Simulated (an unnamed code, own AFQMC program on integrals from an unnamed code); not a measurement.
# Al− (singlet): AFQMC on the coupled-cluster ladder, aug-cc-pVDZ

How near does AFQMC come to the top of the ladder for Al− (singlet)?

The runs use the unnamed code, Gaussian basis, and an in-house AFQMC program on its integrals; all values are calculated; aug-cc-pVDZ, frozen cores.

The runs, in order: Full CI; PBE (unrestricted); CCSD(T) on RHF; r2SCAN (unrestricted); PBE0 (unrestricted); B3LYP (unrestricted); Full CI; wB97M-V (unrestricted); CCSDT(Q) on RHF; B2PLYP (unrestricted); CCSD(T) on RHF; CCSD(T) on RHF; PBE (unrestricted); r2SCAN (unrestricted); PBE0 (unrestricted); B3LYP (unrestricted); wB97M-V (unrestricted); B2PLYP (unrestricted); Phaseless AFQMC, CISD trial on RHF; Phaseless AFQMC, single-determinant trial on RHF; Free-projection AFQMC, single-determinant trial on RHF; UHF; CCSD(T) on UHF; Full CI; CCSDT(Q) on UHF; Phaseless AFQMC, CISD trial on UHF; Phaseless AFQMC, single-determinant trial on UHF; Free-projection AFQMC, CISD trial on UHF; Free-projection AFQMC, single-determinant trial on UHF.

5 further runs of the same task are left out: 5 that didn't finish.

### 1 The atom

A free atom, in its lowest state of this spin that the program finds.

1 atom, charge -1, spin multiplicity 1.

### 2 Full CI

The input, in.yaml:

```yaml
crystal:
  periodic: [false, false, false]
  atoms:
    - {symbol: Al, position_ang: [0.000000, 0.000000, 0.000000]}
basis:
  gaussian: {orbitals: aug-cc-pVDZ}
total_charge: -1
correlation: {method: fci, electrons: outside_noble_gas}
```

Run with:

```sh
$ dft run in.yaml --threads 1 --pin off --events-out ev --progress --plain --max-ram 16896MiB --backend cuda --devices 0, --max-vram 18GiB
```

The log of the run, cut to the lines that bear on the results:

```text
Functional definition: HF
  name "HF"
  cite "Fock, Z. Phys. 61, 126 (1930) doi:10.1007/BF01340294"
  parent pbe
[...]
217 factors; integrals over basis functions are off by at most 2.4e-8 eV
[...]
mean field -6580.81330014 eV, -241.8404281445 hartree, gradient 1.4e-6 eV, S^2 0.000000; 7 other end points of the search recorded, 0 dependent functions left out; unrestricted orbitals would lower it
5 core orbitals not correlated: weight in the atoms' cores, before any rotation towards them, 1.000 or more for the frozen orbitals, at most 0.000 for the correlated occupied ones
reference -6580.81330014 eV, -241.8404281445 hartree; 2, 2 occupied and 20, 20 virtual orbitals, 217 factors
state -6583.00097283 eV, -241.9208236332 hartree
Total energy: -6583.00097283 eV, -241.9208236332 hartree
```

It took 18 s on 1 × NVIDIA H100 80GB HBM3 with 1 thread of AMD EPYC 7R13 (Zen 3), shared host.

From the report: 6,867 determinants, symmetry Ag.

### 3 PBE (unrestricted)

Edit in.yaml of step 2 so:

```diff
@@ -7,2 +7,4 @@
 total_charge: -1
-correlation: {method: fci, electrons: outside_noble_gas}
+magnetization: {spin_polarized: true, initial_magnetization: 0}
+hamiltonian: {xc: {name: PBE}}
+output: {orbitals: {seedname: orbitals}}
```

Run with:

```sh
$ dft run in.yaml --threads 1 --pin off --events-out ev --progress --plain --max-ram 5632MiB --backend cpu
```

The log of the run, cut to the lines that bear on the results:

```text
Functional definition: PBE
  name "PBE"
  cite "Perdew, Burke & Ernzerhof, Phys. Rev. Lett. 77, 3865 (1996) doi:10.1103/PhysRevLett.77.3865"
  parent pbe
[...]
232 factors; their error is unknown
[...]
mean field -6591.66612488 eV, -242.2392620977 hartree, gradient 4.9e-6 eV, S^2 1.009979; 14 other end points of the search recorded, 0 dependent functions left out
reference -6591.66615083 eV, -242.2392630511 hartree; 7, 7 occupied and 20, 20 virtual orbitals, 232 factors
Total energy: -6591.66615083 eV, -242.2392630511 hartree
```

Run time: 2.1 s. Hardware: 1 thread of AMD EPYC 7R13 (Zen 3), shared host.

From the report: ⟨S²⟩ of the determinant 1.010 (pure singlet: 0.00). The determinant is far from a pure spin state, so its energy mixes those of several spin states (harmless only where they are near-degenerate, as at dissociation).

### 4 CCSD(T) on RHF

The input, in.yaml:

```yaml
crystal:
  periodic: [false, false, false]
  atoms:
    - {symbol: Al, position_ang: [0.000000, 0.000000, 0.000000]}
basis:
  gaussian: {orbitals: aug-cc-pVDZ}
total_charge: -1
magnetization: {spin_polarized: false}
correlation: {method: ccsd_t, electrons: outside_noble_gas, hamiltonian_folder: ham}
```

Run with:

```sh
$ dft run in.yaml --threads 1 --pin off --events-out ev --progress --plain --max-ram 16896MiB --backend cuda --devices 0, --max-vram 18GiB
```

The log of the run, cut to the lines that bear on the results:

```text
Functional definition: HF
  name "HF"
  cite "Fock, Z. Phys. 61, 126 (1930) doi:10.1007/BF01340294"
  parent pbe
[...]
143 factors; integrals over basis functions are off by at most 2.1e-4 eV
[...]
mean field -6580.81330031 eV, -241.8404281508 hartree, gradient 2.0e-6 eV, S^2 0.000000; 8 other end points of the search recorded, 0 dependent functions left out; unrestricted orbitals would lower it
[...]
reference -6580.81330031 eV, -241.8404281508 hartree; 2, 2 occupied and 20, 20 virtual orbitals, 143 factors
second order -1.39774871 eV of doubles, -0.00000000 eV of singles
cycle   1  -2.01991720 eV  change   -2.4e-3 eV  update   3.2e-3
[...]
cycle  10  -2.02400787 eV  change   -2.8e-7 eV  update   2.1e-6
perturbative correction -0.08006495 eV, -0.0029423328 hartree
Total energy: -6582.91737314 eV, -241.9177514011 hartree
```

Run time: 5 s. Hardware: 1 × NVIDIA H100 80GB HBM3 with 1 thread of AMD EPYC 7R13 (Zen 3), shared host.

From the report: correlation -2.1041 eV; T1 0.022; largest double amplitude 0.15.

This run also writes the integrals to the folder ham.

### 5 r2SCAN (unrestricted)

The input, in.yaml:

```yaml
crystal:
  periodic: [false, false, false]
  atoms:
    - {symbol: Al, position_ang: [0.000000, 0.000000, 0.000000]}
basis:
  gaussian: {orbitals: aug-cc-pVDZ}
total_charge: -1
magnetization: {spin_polarized: true, initial_magnetization: 0}
hamiltonian: {xc: {name: r2SCAN}}
```

Run with:

```sh
$ dft run in.yaml --threads 1 --pin off --events-out ev --progress --plain --max-ram 5632MiB --backend cpu
```

The log of the run, cut to the lines that bear on the results:

```text
Functional definition: r2SCAN
  name "r2SCAN"
  cite "Furness, Kaplan, Ning, Perdew & Sun, J. Phys. Chem. Lett. 11, 8208 (2020) doi:10.1021/acs.jpclett.0c02405"
  cite "Furness, Kaplan, Ning, Perdew & Sun, J. Phys. Chem. Lett. 11, 9248 (2020) doi:10.1021/acs.jpclett.0c03077"
  parent r2scan
[...]
232 factors; their error is unknown
[...]
mean field -6594.55810645 eV, -242.3455404600 hartree, gradient 1.3e-5 eV, S^2 1.022782; 16 other end points of the search recorded, 0 dependent functions left out
reference -6594.55823523 eV, -242.3455451926 hartree; 7, 7 occupied and 20, 20 virtual orbitals, 232 factors
Total energy: -6594.55823523 eV, -242.3455451926 hartree
```

It took 5.5 s on 1 thread of AMD EPYC 7R13 (Zen 3), shared host.

From the report: ⟨S²⟩ of the determinant 1.023 (pure singlet: 0.00). The determinant is far from a pure spin state, so its energy mixes those of several spin states (harmless only where they are near-degenerate, as at dissociation).

### 6 PBE0 (unrestricted)

Edit in.yaml of step 5 so:

```diff
@@ -8,2 +8,3 @@
 magnetization: {spin_polarized: true, initial_magnetization: 0}
-hamiltonian: {xc: {name: r2SCAN}}
+hamiltonian: {xc: {name: PBE0}}
+output: {orbitals: {seedname: orbitals}}
```

Launched as before.

The log of the run, cut to the lines that bear on the results:

```text
Functional definition: PBE0
  name "PBE0"
  cite "Adamo & Barone, J. Chem. Phys. 110, 6158 (1999) doi:10.1063/1.478522"
  cite "Perdew, Burke & Ernzerhof, Phys. Rev. Lett. 77, 3865 (1996) doi:10.1103/PhysRevLett.77.3865"
  parent pbe
[...]
143 factors; integrals over basis functions are off by at most 2.1e-4 eV
[...]
mean field -6592.25666216 eV, -242.2609639424 hartree, gradient 2.9e-5 eV, S^2 1.014001; 10 other end points of the search recorded, 0 dependent functions left out
reference -6592.25668190 eV, -242.2609646679 hartree; 7, 7 occupied and 20, 20 virtual orbitals, 143 factors
Total energy: -6592.25668190 eV, -242.2609646679 hartree
```

It took 1.8 s on 1 thread of AMD EPYC 7R13 (Zen 3), shared host.

From the report: ⟨S²⟩ of the determinant 1.014 (pure singlet: 0.00). The determinant is far from a pure spin state, so its energy mixes those of several spin states (harmless only where they are near-degenerate, as at dissociation).

### 7 B3LYP (unrestricted)

Edit in.yaml of step 6 so:

```diff
@@ -8,3 +8,2 @@
 magnetization: {spin_polarized: true, initial_magnetization: 0}
-hamiltonian: {xc: {name: PBE0}}
-output: {orbitals: {seedname: orbitals}}
+hamiltonian: {xc: {name: B3LYP}}
```

The command is unchanged.

The log of the run, cut to the lines that bear on the results:

```text
Functional definition: B3LYP
  name "B3LYP"
  cite "Stephens, Devlin, Chabalowski & Frisch, J. Phys. Chem. 98, 11623 (1994) doi:10.1021/j100096a001"
  cite "Becke, Phys. Rev. A 38, 3098 (1988) doi:10.1103/PhysRevA.38.3098"
  cite "Lee, Yang & Parr, Phys. Rev. B 37, 785 (1988) doi:10.1103/PhysRevB.37.785"
  cite "Vosko, Wilk & Nusair, Can. J. Phys. 58, 1200 (1980) doi:10.1139/p80-159"
[...]
143 factors; integrals over basis functions are off by at most 2.1e-4 eV
[...]
mean field -6595.97120975 eV, -242.3974710483 hartree, gradient 3.7e-5 eV, S^2 1.008757; 32 other end points of the search recorded, 0 dependent functions left out
reference -6595.97134221 eV, -242.3974759161 hartree; 7, 7 occupied and 20, 20 virtual orbitals, 143 factors
Total energy: -6595.97134221 eV, -242.3974759161 hartree
```

Run time: 4.6 s. Hardware: 1 thread of AMD EPYC 7R13 (Zen 3), shared host.

From the report: ⟨S²⟩ of the determinant 1.009 (pure singlet: 0.00). The determinant is far from a pure spin state, so its energy mixes those of several spin states (harmless only where they are near-degenerate, as at dissociation).

### 8 Full CI

The input, in.yaml:

```yaml
hamiltonian:
  integrals:
    folder: ../ham
correlation: {method: fci}
```

Run with:

```sh
$ dft run in.yaml --threads 1 --pin off --events-out ev --progress --plain --max-ram 16896MiB --backend cuda --devices 0, --max-vram 18GiB
```

The log of the run:

```text
Functional definition: HF
  name "HF"
  cite "Fock, Z. Phys. 61, 126 (1930) doi:10.1007/BF01340294"
  parent pbe
  exchange = exact_x
  correlation = 0
reference -6580.81330031 eV, -241.8404281508 hartree; 2, 2 occupied and 20, 20 virtual orbitals, 143 factors
state -6583.00096460 eV, -241.9208233307 hartree
Total energy: -6583.00096460 eV, -241.9208233307 hartree
```

Wall time 13 s (1 × NVIDIA H100 80GB HBM3 with 1 thread of AMD EPYC 7R13 (Zen 3), shared host).

From the report: 6,867 determinants.

### 9 wB97M-V (unrestricted)

The input, in.yaml:

```yaml
crystal:
  periodic: [false, false, false]
  atoms:
    - {symbol: Al, position_ang: [0.000000, 0.000000, 0.000000]}
basis:
  gaussian: {orbitals: aug-cc-pVDZ}
total_charge: -1
magnetization: {spin_polarized: true, initial_magnetization: 0}
hamiltonian: {xc: {name: wB97M-V}}
output: {orbitals: {seedname: orbitals}}
```

Run with:

```sh
$ dft run in.yaml --threads 1 --pin off --events-out ev --progress --plain --max-ram 5632MiB --backend cpu
```

The log of the run, cut to the lines that bear on the results:

```text
Functional definition: wB97M-V
  name "wB97M-V"
  cite "Mardirossian & Head-Gordon, J. Chem. Phys. 144, 214110 (2016) doi:10.1063/1.4952647"
  cite "Becke, J. Chem. Phys. 107, 8554 (1997) doi:10.1063/1.475007"
  cite "Vydrov & Van Voorhis, J. Chem. Phys. 133, 244103 (2010) doi:10.1063/1.3521275"
  # Of w^i u^j: cxij and so on, Table III.
[...]
  gx(w, u) = 1 - cx + cx01*u + cx10*w
[...]
      + integral(e_c_pw_mod_opposite_spin*gos(b97_w_opposite, b97_u_opposite)) + vv10(b, c)
232 factors; their error is unknown
80 factors; integrals over basis functions are off by at most 7.4e-5 eV
[...]
mean field -6594.71093080 eV, -242.3511566514 hartree, gradient 1.1e-5 eV, S^2 1.002020; 9 other end points of the search recorded, 0 dependent functions left out
reference -6594.71092281 eV, -242.3511563578 hartree; 7, 7 occupied and 20, 20 virtual orbitals, 232 factors
Total energy: -6594.71092281 eV, -242.3511563578 hartree
```

It took 4.2 s on 1 thread of AMD EPYC 7R13 (Zen 3), shared host.

From the report: ⟨S²⟩ of the determinant 1.002 (pure singlet: 0.00). The determinant is far from a pure spin state, so its energy mixes those of several spin states (harmless only where they are near-degenerate, as at dissociation).

### 10 CCSDT(Q) on RHF

The input, in.yaml:

```yaml
crystal:
  periodic: [false, false, false]
  atoms:
    - {symbol: Al, position_ang: [0.000000, 0.000000, 0.000000]}
basis:
  gaussian: {orbitals: aug-cc-pVDZ}
total_charge: -1
magnetization: {spin_polarized: false}
correlation: {method: ccsdt_q, electrons: outside_noble_gas}
```

Run with:

```sh
$ dft run in.yaml --threads 1 --pin off --events-out ev --progress --plain --max-ram 16896MiB --backend cuda --devices 0, --max-vram 18GiB
```

The log of the run, cut to the lines that bear on the results:

```text
Functional definition: HF
  name "HF"
  cite "Fock, Z. Phys. 61, 126 (1930) doi:10.1007/BF01340294"
  parent pbe
[...]
217 factors; integrals over basis functions are off by at most 2.4e-8 eV
[...]
mean field -6580.81330014 eV, -241.8404281445 hartree, gradient 1.4e-6 eV, S^2 0.000000; 8 other end points of the search recorded, 0 dependent functions left out; unrestricted orbitals would lower it
[...]
reference -6580.81330014 eV, -241.8404281445 hartree; 2, 2 occupied and 20, 20 virtual orbitals, 217 factors
second order -1.39776941 eV of doubles, -0.00000000 eV of singles
cycle   1  -1.76987933 eV  change   -3.7e-1 eV  update   9.3e-2
[...]
cycle  19  -2.14730678 eV  change    9.9e-8 eV  update   1.5e-7
perturbative correction -0.02671805 eV, -0.0009818702 hartree
Total energy: -6582.98732496 eV, -241.9203220834 hartree
```

It took 2.3 s on 1 × NVIDIA H100 80GB HBM3 with 1 thread of AMD EPYC 7R13 (Zen 3), shared host.

From the report: correlation -2.1740 eV; T1 0.018; largest double amplitude 0.23.

### 11 B2PLYP (unrestricted)

The input, in.yaml:

```yaml
crystal:
  periodic: [false, false, false]
  atoms:
    - {symbol: Al, position_ang: [0.000000, 0.000000, 0.000000]}
basis:
  gaussian: {orbitals: aug-cc-pVDZ}
total_charge: -1
magnetization: {spin_polarized: true, initial_magnetization: 0}
hamiltonian: {xc: {name: B2PLYP}}
correlation: {electrons: outside_noble_gas}
```

Run with:

```sh
$ dft run in.yaml --threads 1 --pin off --events-out ev --progress --plain --max-ram 5632MiB --backend cpu
```

The log of the run, cut to the lines that bear on the results:

```text
Functional definition: B2PLYP
  name "B2PLYP"
  cite "Grimme, J. Chem. Phys. 124, 034108 (2006) doi:10.1063/1.2148954"
  cite "Becke, Phys. Rev. A 38, 3098 (1988) doi:10.1103/PhysRevA.38.3098"
  cite "Lee, Yang & Parr, Phys. Rev. B 37, 785 (1988) doi:10.1103/PhysRevB.37.785"
[...]
143 factors; integrals over basis functions are off by at most 2.1e-4 eV
[...]
mean field -6591.63100606 eV, -242.2379715047 hartree, gradient 2.0e-6 eV, S^2 1.016866; 8 other end points of the search recorded, 0 dependent functions left out
5 core orbitals not correlated: weight in the atoms' cores, before any rotation towards them, 1.000 or more for the frozen orbitals, at most 0.000 for the correlated occupied ones
reference -6591.63108892 eV, -242.2379745499 hartree; 2, 2 occupied and 20, 20 virtual orbitals, 143 factors
second order -1.48556454 eV of doubles, -0.00000000 eV of singles
Total energy: -6592.03219135 eV, -242.2527147922 hartree
```

Run time: 2.7 s. Hardware: 1 thread of AMD EPYC 7R13 (Zen 3), shared host.

From the report: ⟨S²⟩ of the determinant 1.017 (pure singlet: 0.00). The determinant is far from a pure spin state, so its energy mixes those of several spin states (harmless only where they are near-degenerate, as at dissociation).

### 12 CCSD(T) on RHF

The input, in.yaml:

```yaml
crystal:
  periodic: [false, false, false]
  atoms:
    - {symbol: Al, position_ang: [0.000000, 0.000000, 0.000000]}
basis:
  gaussian: {orbitals: "def2-TZVPPD.json"}
total_charge: -1
magnetization: {spin_polarized: false}
correlation: {method: ccsd_t, electrons: outside_noble_gas}
```

Run with:

```sh
$ dft run in.yaml --threads 1 --pin off --events-out ev --progress --plain --max-ram 16896MiB --backend cuda --devices 0, --max-vram 18GiB
```

The log of the run, cut to the lines that bear on the results:

```text
Functional definition: HF
  name "HF"
  cite "Fock, Z. Phys. 61, 126 (1930) doi:10.1007/BF01340294"
  parent pbe
[...]
277 factors; integrals over basis functions are off by at most 1.8e-4 eV
[...]
mean field -6580.20573625 eV, -241.8181005837 hartree, gradient 7.9e-7 eV, S^2 0.000000; 8 other end points of the search recorded, 0 dependent functions left out; unrestricted orbitals would lower it
[...]
reference -6580.20573625 eV, -241.8181005837 hartree; 2, 2 occupied and 41, 41 virtual orbitals, 277 factors
second order -1.62109909 eV of doubles, -0.00000000 eV of singles
cycle   1  -2.26523093 eV  change   -1.3e-2 eV  update   2.9e-2
[...]
cycle  10  -2.30973421 eV  change    1.9e-6 eV  update   3.6e-6
perturbative correction -0.11350471 eV, -0.0041712212 hartree
Total energy: -6582.62897518 eV, -241.9071529716 hartree
```

It took 1.9 s on 1 × NVIDIA H100 80GB HBM3 with 1 thread of AMD EPYC 7R13 (Zen 3), shared host.

From the report: correlation -2.4232 eV; T1 0.019; largest double amplitude 0.28.

### 13 CCSD(T) on RHF

Edit in.yaml of step 12 so:

```diff
@@ -5,3 +5,3 @@
 basis:
-  gaussian: {orbitals: "def2-TZVPPD.json"}
+  gaussian: {orbitals: "def2-QZVPPD.json"}
 total_charge: -1
```

Launched as before.

The log of the run, cut to the lines that bear on the results:

```text
Functional definition: HF
  name "HF"
  cite "Fock, Z. Phys. 61, 126 (1930) doi:10.1007/BF01340294"
  parent pbe
[...]
453 factors; integrals over basis functions are off by at most 9.8e-5 eV
[...]
mean field -6580.77551733 eV, -241.8390396519 hartree, gradient 1.2e-7 eV, S^2 0.000000; 11 other end points of the search recorded, 0 dependent functions left out; unrestricted orbitals would lower it
[...]
reference -6580.77551733 eV, -241.8390396519 hartree; 2, 2 occupied and 69, 69 virtual orbitals, 453 factors
second order -1.72960729 eV of doubles, -0.00000000 eV of singles
cycle   1  -2.24871665 eV  change   -3.2e-2 eV  update   3.3e-2
[...]
cycle  11  -2.30008495 eV  change   -2.5e-6 eV  update   4.2e-6
perturbative correction -0.12075694 eV, -0.0044377358 hartree
Total energy: -6583.19635922 eV, -241.9280039506 hartree
```

Wall time 4 s (1 × NVIDIA H100 80GB HBM3 with 1 thread of AMD EPYC 7R13 (Zen 3), shared host).

From the report: correlation -2.4208 eV; T1 0.025; largest double amplitude 0.21.

### 14 PBE (unrestricted)

The input, in.yaml:

```yaml
crystal:
  periodic: [false, false, false]
  atoms:
    - {symbol: Al, position_ang: [0.000000, 0.000000, 0.000000]}
basis:
  gaussian: {orbitals: def2-TZVPD}
total_charge: -1
magnetization: {spin_polarized: true, initial_magnetization: 0}
hamiltonian: {xc: {name: PBE}}
output: {orbitals: {seedname: orbitals}}
```

Run with:

```sh
$ dft run in.yaml --threads 1 --pin off --events-out ev --progress --plain --max-ram 5632MiB --backend cpu
```

The log of the run, cut to the lines that bear on the results:

```text
Functional definition: PBE
  name "PBE"
  cite "Perdew, Burke & Ernzerhof, Phys. Rev. Lett. 77, 3865 (1996) doi:10.1103/PhysRevLett.77.3865"
  parent pbe
[...]
264 factors; their error is unknown
[...]
mean field -6591.36779955 eV, -242.2282988440 hartree, gradient 7.3e-6 eV, S^2 1.015070; 10 other end points of the search recorded, 0 dependent functions left out
reference -6591.36782414 eV, -242.2282997476 hartree; 7, 7 occupied and 36, 36 virtual orbitals, 264 factors
Total energy: -6591.36782414 eV, -242.2282997476 hartree
```

Run time: 2.5 s. Hardware: 1 thread of AMD EPYC 7R13 (Zen 3), shared host.

From the report: ⟨S²⟩ of the determinant 1.015 (pure singlet: 0.00). The determinant is far from a pure spin state, so its energy mixes those of several spin states (harmless only where they are near-degenerate, as at dissociation).

### 15 r2SCAN (unrestricted)

Edit in.yaml of step 14 so:

```diff
@@ -8,3 +8,2 @@
 magnetization: {spin_polarized: true, initial_magnetization: 0}
-hamiltonian: {xc: {name: PBE}}
-output: {orbitals: {seedname: orbitals}}
+hamiltonian: {xc: {name: r2SCAN}}
```

The command is unchanged.

The log of the run, cut to the lines that bear on the results:

```text
Functional definition: r2SCAN
  name "r2SCAN"
  cite "Furness, Kaplan, Ning, Perdew & Sun, J. Phys. Chem. Lett. 11, 8208 (2020) doi:10.1021/acs.jpclett.0c02405"
  cite "Furness, Kaplan, Ning, Perdew & Sun, J. Phys. Chem. Lett. 11, 9248 (2020) doi:10.1021/acs.jpclett.0c03077"
  parent r2scan
[...]
264 factors; their error is unknown
[...]
mean field -6594.29199065 eV, -242.3357608849 hartree, gradient 8.2e-6 eV, S^2 1.033811; 15 other end points of the search recorded, 0 dependent functions left out
reference -6594.29200401 eV, -242.3357613758 hartree; 7, 7 occupied and 36, 36 virtual orbitals, 264 factors
Total energy: -6594.29200401 eV, -242.3357613758 hartree
```

Run time: 7 s. Hardware: 1 thread of AMD EPYC 7R13 (Zen 3), shared host.

From the report: ⟨S²⟩ of the determinant 1.034 (pure singlet: 0.00). The determinant is far from a pure spin state, so its energy mixes those of several spin states (harmless only where they are near-degenerate, as at dissociation).

### 16 PBE0 (unrestricted)

Edit in.yaml of step 15 so:

```diff
@@ -8,2 +8,3 @@
 magnetization: {spin_polarized: true, initial_magnetization: 0}
-hamiltonian: {xc: {name: r2SCAN}}
+hamiltonian: {xc: {name: PBE0}}
+output: {orbitals: {seedname: orbitals}}
```

The command is unchanged.

The log of the run, cut to the lines that bear on the results:

```text
Functional definition: PBE0
  name "PBE0"
  cite "Adamo & Barone, J. Chem. Phys. 110, 6158 (1999) doi:10.1063/1.478522"
  cite "Perdew, Burke & Ernzerhof, Phys. Rev. Lett. 77, 3865 (1996) doi:10.1103/PhysRevLett.77.3865"
  parent pbe
[...]
294 factors; their error is unknown
[...]
mean field -6591.97699671 eV, -242.2506864267 hartree, gradient 2.1e-5 eV, S^2 1.020930; 9 other end points of the search recorded, 0 dependent functions left out
reference -6591.97701473 eV, -242.2506870888 hartree; 7, 7 occupied and 36, 36 virtual orbitals, 294 factors
Total energy: -6591.97701473 eV, -242.2506870888 hartree
```

Wall time 2.2 s (1 thread of AMD EPYC 7R13 (Zen 3), shared host).

From the report: ⟨S²⟩ of the determinant 1.021 (pure singlet: 0.00). The determinant is far from a pure spin state, so its energy mixes those of several spin states (harmless only where they are near-degenerate, as at dissociation).

(Part 1 of 3 ends here.)
